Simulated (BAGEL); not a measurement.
# CH6Ge (methyl germane) at B3LYP/6-31G(d) (density fitting with qzvpp-jkfit, spherical functions)

We compute a single-point energy of CH6Ge (methyl germane). 

The results are computed with BAGEL 1.2.2.

4 further runs of the same task are left out: 3 that didn't finish, 1 set aside as unsound or not needed.

**What was measured.**

NIST CCCBDB quotes, for the gas: dipole moment 0.64 D.

The results are compared with them further down.

## Step 1: The molecule

CH6Ge has 8 atoms, charge 0, and is taken as a singlet. As SMILES, `[CH3][GeH3]`. The coordinates come from a PBE0-D4/def2-TZVP relaxation.

Bond lengths: C1–Ge2 1.953 Å, C1–H3 1.090 Å, C1–H4 1.090 Å, C1–H5 1.091 Å, Ge2–H6 1.539 Å, Ge2–H7 1.539 Å, Ge2–H8 1.539 Å. Some angles: C1–Ge2–H6 110.4°, C1–Ge2–H7 110.4°, C1–Ge2–H8 110.4°, Ge2–C1–H3 110.3°, Ge2–C1–H4 110.3°, Ge2–C1–H5 110.3°, H6–Ge2–H7 108.5°, H6–Ge2–H8 108.5°, H7–Ge2–H8 108.5°, H3–C1–H4 108.6°.

## Step 2: A single-point energy at B3LYP/6-31G(d) (density fitting with qzvpp-jkfit, spherical functions)

File calc.json:

```json
{ "bagel" : [

{
  "title" : "molecule",
  "basis" : "6-31gs.json",
  "df_basis" : "qzvpp-jkfit",
  "angstrom" : false,
  "geometry" : [
    { "atom" : "C", "xyz" : [ -0.58751585,  0.35961488, -1.83567996 ] },
    { "atom" : "Ge", "xyz" : [  0.56105969, -0.34374118,  1.60003111 ] },
    { "atom" : "H", "xyz" : [ -2.60801102,  0.76382730, -1.84531756 ] },
    { "atom" : "H", "xyz" : [  0.41347208,  1.98836983, -2.60479849 ] },
    { "atom" : "H", "xyz" : [ -0.23545988, -1.26498267, -3.05379742 ] },
    { "atom" : "H", "xyz" : [  0.05801459,  1.94301640,  3.32610695 ] },
    { "atom" : "H", "xyz" : [  3.41492408, -0.90631265,  1.62081810 ] },
    { "atom" : "H", "xyz" : [ -0.84225093, -2.64788425,  2.68737952 ] }
  ]
},
{ "title" : "ks", "xc_func" : "b3lyp" },
{ "title" : "print", "file" : "orbitals.molden", "orbitals" : true }

]}
```

The basis set 6-31G* is read from a file made from the Basis Set Exchange's data (not shown).

Command:

```bash
$ BAGEL_NUM_THREADS=1 BAGEL calc.json > calc.out
```

Log:

```text
* using 1 threads per process

  ===============================================================
  ===============================================================

  *** Geometry ***

  { "atom" : "C", "xyz" : [     -0.587516,      0.359615,     -1.835680 ] },
  { "atom" : "Ge", "xyz" : [      0.561060,     -0.343741,      1.600031 ] },
  { "atom" : "H", "xyz" : [     -2.608011,      0.763827,     -1.845318 ] },
  { "atom" : "H", "xyz" : [      0.413472,      1.988370,     -2.604798 ] },
  { "atom" : "H", "xyz" : [     -0.235460,     -1.264983,     -3.053797 ] },
  { "atom" : "H", "xyz" : [      0.058015,      1.943016,      3.326107 ] },
  { "atom" : "H", "xyz" : [      3.414924,     -0.906313,      1.620818 ] },
  { "atom" : "H", "xyz" : [     -0.842251,     -2.647884,      2.687380 ] },

  Number of auxiliary basis functions:      449

  Since a DF basis is specified, we compute 2- and 3-index integrals:
    o Being stored without compression. Storage requirement is 0.012 GB

  Number of basis functions:       58
  Number of electrons      :       44

    * METHOD: MOLECULE                             0.17

  *** Kohn-Sham DFT ***

    * Removing 12867 points whose weight is below 1.00e-10
    * Grid points: 106381

  === Nuclear Repulsion ===
   119.9949069800

       - DIIS with orbital gradients will be used.

  === KS iteration (b3lyp / 6-31gs.json) ===
      0      -2045.63651639          0.10571772           0.27
      1      -1813.56643765          0.31985391           0.25
      2      -2010.46566079          0.12746079           0.25
      3      -1993.01303438          0.40370955           0.25
      4      -2010.37071777          0.30503019           0.25
      5      -2015.80873617          0.28459528           0.25
      6      -2019.05399942          0.26971130           0.25
      7      -2000.26258173          0.33189944           0.25
      8      -2054.59213396          0.19370250           0.25
      9      -2118.19357035          0.02032523           0.25
     10      -2118.43254793          0.01102251           0.25
     11      -2118.46363046          0.00493429           0.25
     12      -2118.46903950          0.00243569           0.25
     13      -2118.47015016          0.00018977           0.25
     14      -2118.47016195          0.00001598           0.25
     15      -2118.47016201          0.00000496           0.25
     16      -2118.47016201          0.00000095           0.25
     17      -2118.47016201          0.00000053           0.25
     18      -2118.47016201          0.00000011           0.25
     19      -2118.47016201          0.00000003           0.25
     20      -2118.47016201          0.00000000           0.25
    * SCF iteration converged.

    * Permanent dipole moment:
           (    0.095350,    -0.058278,     0.285087) a.u.

    * METHOD: KS                                   5.62

    * METHOD: PRINT                                0.01

  ===============================================================
```

Wall time 6 s (1 thread of Arm Neoverse V2, shared host); peak memory 0.33 GiB.

## Step 3: Results

Level: B3LYP/6-31G* (density fitting with qzvpp-jkfit, spherical functions).

| quantity | value |
| --- | --- |
| total energy | -2118.47016 Eh |
| dipole moment | 0.78 D |
| HOMO energy | -8.53 eV |
| LUMO energy | 1.05 eV |
| HOMO–LUMO gap | 9.58 eV |

In words: The measured dipole moment is 0.64 D (NIST CCCBDB); the computed value is 0.14 D (22 %) too high.
